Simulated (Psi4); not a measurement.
# CuF (fluorocopper): PBE/def2-TZVPP

What is the energy change on altering one bond length of CuF (fluorocopper) at PBE/def2-TZVPP? 

The calculation is run with Psi4 1.11.

5 further runs of the same task are left out: 5 that didn't finish.

**The experiment to reproduce.**

NIST CCCBDB quotes, for the gas: dipole moment 5.77 D.

The results are compared with them further down.

## (1) The structure to begin with

The species is CuF (2 atoms), meant as a singlet with charge 0. SMILES: `[F][Cu]`. The coordinates come from a PBE0-D4/def2-TZVP relaxation.

Bond lengths: F1–Cu2 1.765 Å.

## (2) A single-point energy at PBE/def2-TZVPP

The input, cuf.py:

```python
import psi4

psi4.set_memory('2200 MB')
psi4.set_num_threads(1)
psi4.set_output_file('cuf.out', False)

m = psi4.geometry("""
F      1.41920322    -0.50822294     0.71257793
Cu    -1.41920322     0.50822294    -0.71257793
units bohr
symmetry c1
no_reorient
no_com
""")

options = {'basis': 'def2-TZVPP', 'reference': 'rks', 'puream': True, 'e_convergence': 1e-09, 'd_convergence': 1e-08, 'scf_type': 'pk', 'dft_radial_points': 99, 'dft_spherical_points': 590}
psi4.set_options(options)

E, wfn = psi4.energy("pbe", molecule=m, return_wfn=True)
psi4.oeprop(wfn, "WIBERG_LOWDIN_INDICES", "MULLIKEN_CHARGES", "QUADRUPOLE", title="PBE")
print(f'pbe energy: {E:.10f} Eh')
```

On the command line:

```sh
$ python cuf.py
```

cuf.out, shortened:

```text
[...]
  Running in c1 symmetry.
[...]
  Nuclear repulsion =   78.265944841849048
[...]
  Multiplicity = 1
[...]
  Nalpha       = 19
  Nbeta        = 19
[...]
    Number of basis functions: 95
[...]
   @RKS iter   1: -1736.89663667896207    8.30472e-01   4.62979e-02 ADIIS/DIIS
[...]
   @RKS iter  14: -1740.07270897651824   -7.73070e-12   2.71521e-09 DIIS
[...]
    Orbital Energies [Eh]
    ---------------------
    Doubly Occupied:
       1A   -321.532544     2A    -38.301334     3A    -33.593378
       4A    -33.592103     5A    -33.592103     6A    -24.170470
       7A     -4.133981     8A     -2.673985     9A     -2.666647
      10A     -2.666647    11A     -0.968705    12A     -0.343340
      13A     -0.296530    14A     -0.296530    15A     -0.238031
      16A     -0.238031    17A     -0.220023    18A     -0.220023
      19A     -0.219843
[...]
  @RKS Final Energy: -1740.07270897651824
   => Energetics <=
    Nuclear Repulsion Energy =             78.2659448418490484
    One-Electron Energy =               -2582.4865233250916390
    Two-Electron Energy =                 841.4365409791641923
    DFT Exchange-Correlation Energy =     -77.2886714724397450
    Empirical Dispersion Energy =           0.0000000000000000
    VV10 Nonlocal Energy =                  0.0000000000000000
    Total Energy =                      -1740.0727089765182427
[...]
 Multipole Moments:
 ------------------------------------------------------------------------------------
     Multipole            Electronic (a.u.)      Nuclear  (a.u.)        Total (a.u.)
 ------------------------------------------------------------------------------------
 L = 1.  Multiply by 2.5417464519 to convert [e a0] to [Debye]
 Dipole X            :         26.8488487          -28.3840644           -1.5352157
 Dipole Y            :         -9.6146913           10.1644588            0.5497675
 Dipole Z            :         13.4807311          -14.2515586           -0.7708275
 Magnitude           :                                                    1.8036925
 L = 2.  Multiply by 1.3450342976 to convert [e a0^2] to [Debye ang]
 Quadrupole XX       :        -87.9886484           76.5372356          -11.4514128
 Quadrupole XY       :         26.8033847          -27.4083221           -0.6049373
[...]
  Mulliken Charges: (a.u.)
   Center  Symbol    Alpha    Beta     Spin     Total
       1     F     4.73549  4.73549  0.00000 -0.47099
       2    CU    14.26451 14.26451  0.00000  0.47099
   Total alpha = 19.00000, Total beta = 19.00000, Total charge =  0.00000
  Wiberg Bond Indices using Orthogonal Lowdin Orbitals:
[...]
```

The script printed:

```text
pbe energy: -1740.0727089765 Eh
```

It took 19 s on 1 thread of Intel Xeon at 2.50GHz (Skylake/Cascade Lake), shared host; peak memory 0.65 GiB.

## (3) The distorted shape: energy and gradient at PBE/def2-TZVPP

The input, input.json:

```json
{
 "schema_name": "qcschema_input",
 "schema_version": 1,
 "molecule": {
  "schema_name": "qcschema_molecule",
  "schema_version": 2,
  "symbols": ["F", "Cu"],
  "geometry": [2.83834596, -1.0164251, 1.42512562, -1.41920322, 0.50822294, -0.71257793],
  "molecular_charge": 0,
  "molecular_multiplicity": 1,
  "fix_symmetry": "c1"
 },
 "driver": "gradient",
 "model": {
  "method": "pbe",
  "basis": "def2-TZVPP"
 },
 "keywords": {
  "reference": "rks",
  "puream": true,
  "e_convergence": 1e-09,
  "d_convergence": 1e-08,
  "scf_type": "pk",
  "dft_radial_points": 99,
  "dft_spherical_points": 590,
  "scf_properties": ["QUADRUPOLE", "LOWDIN_CHARGES", "WIBERG_LOWDIN_INDICES"]
 }
}
```

On the command line:

```sh
$ psi4 --qcschema input.json -n 1 --memory 2200MB
```

stdout, shortened:

```text
[...]
  Running in c1 symmetry.
[...]
  Nuclear repulsion =   52.178034400808798
[...]
  Multiplicity = 1
[...]
  Nalpha       = 19
  Nbeta        = 19
[...]
    Number of basis functions: 95
[...]
   @RKS iter   1: -1735.58353986223278    1.80756e+00   4.84325e-02 DIIS/ADIIS
[...]
   @RKS iter  16: -1739.99886103793938   -9.09495e-12   5.82826e-09 DIIS
[...]
  @RKS Final Energy: -1739.99886103793938
   => Energetics <=
    Nuclear Repulsion Energy =             52.1780344008087980
    One-Electron Energy =               -2530.4950444383002832
    Two-Electron Energy =                 815.5664161850376104
    DFT Exchange-Correlation Energy =     -77.2482671854856591
    Empirical Dispersion Energy =           0.0000000000000000
    VV10 Nonlocal Energy =                  0.0000000000000000
    Total Energy =                      -1739.9988610379393776
[...]
 Multipole Moments:
 ------------------------------------------------------------------------------------
     Multipole            Electronic (a.u.)      Nuclear  (a.u.)        Total (a.u.)
 ------------------------------------------------------------------------------------
 L = 1.  Multiply by 2.5417464519 to convert [e a0] to [Debye]
 Dipole X            :          0.0000000           -0.0000000            0.0000000
 Dipole Y            :          0.0000000            0.0000000            0.0000000
 Dipole Z            :         -3.6643813            0.9410199           -2.7233614
 Magnitude           :                                                    2.7233614
 L = 2.  Multiply by 1.3450342976 to convert [e a0^2] to [Debye ang]
 Quadrupole XX       :        -12.7365985            0.0000000          -12.7365985
 Quadrupole XY       :          0.0000000           -0.0000000            0.0000000
[...]
  -Total Gradient:
     Atom            X                  Y                   Z
    ------   -----------------  -----------------  -----------------
       1        0.000000000000    -0.000000000000     0.041776737369
       2        0.000000000001     0.000000000001    -0.041785983599
[...]
```

The result, in JSON:

```text
{
 "driver": "gradient",
 "model": {
  "method": "pbe",
  "basis": "def2-TZVPP"
 },
 "success": true,
 "return_result": [9.25926459761745e-14, -2.479427351066211e-13, 0.04177673736876797, 5.145471702845261e-13, 5.679500592232916e-13, -0.041785983599067364],
 "properties": {
  "calcinfo_nbasis": 95,
  "calcinfo_nmo": 95,
  "calcinfo_nalpha": 19,
  "calcinfo_nbeta": 19,
  "calcinfo_natom": 2,
  "nuclear_repulsion_energy": 52.1780344008088,
  "return_energy": -1739.9988610379394,
  "return_gradient": [9.25926459761745e-14, -2.479427351066211e-13, 0.04177673736876797, 5.145471702845261e-13, 5.679500592232916e-13, -0.041785983599067364],
  "scf_one_electron_energy": -2530.4950444383003,
  "scf_two_electron_energy": 815.5664161850376,
  "scf_xc_energy": -77.24826718548566,
  "scf_dipole_moment": [9.728489173512396e-13, 2.3071812487430202e-11, -2.723361414804737],
  "scf_total_energy": -1739.9988610379394,
  "scf_total_gradient": [9.25926459761745e-14, -2.479427351066211e-13, 0.04177673736876797, 5.145471702845261e-13, 5.679500592232916e-13, -0.041785983599067364],
  "scf_iterations": 16
 }
}
```

It took 33 s on 1 thread of Intel Xeon at 2.50GHz (Skylake/Cascade Lake), shared host; peak memory 0.62 GiB.

## (4) Results

At PBE/def2-TZVPP:

```
                                                          quantity           value
                                         first shape: total energy  -1740.07271 Eh
                                        first shape: dipole moment          4.58 D
                                          first shape: HOMO energy        -5.98 eV
                                          first shape: LUMO energy        -4.06 eV
                                        first shape: HOMO–LUMO gap         1.92 eV
                                     distorted shape: total energy  -1739.99886 Eh
                                    distorted shape: dipole moment          6.92 D
                                      distorted shape: HOMO energy        -5.80 eV
                                      distorted shape: LUMO energy        -5.15 eV
                                    distorted shape: HOMO–LUMO gap         0.65 eV
                         distorted shape: largest force on an atom      2.149 eV/Å
energy change with the F1–Cu2 bond stretched from 1.765 to 2.647 Å        2.010 eV
```

What this shows: With the F1–Cu2 bond stretched from 1.765 to 2.647 Å the energy rises by 2.01 eV (46 kcal/mol). The first shape isn't relaxed at this level, so the change isn't measured from a minimum. A restricted reference can't describe the breaking bond well at this length. The measured dipole moment is 5.77 D (NIST CCCBDB); the computed value is 1.19 D (21 %) too low.
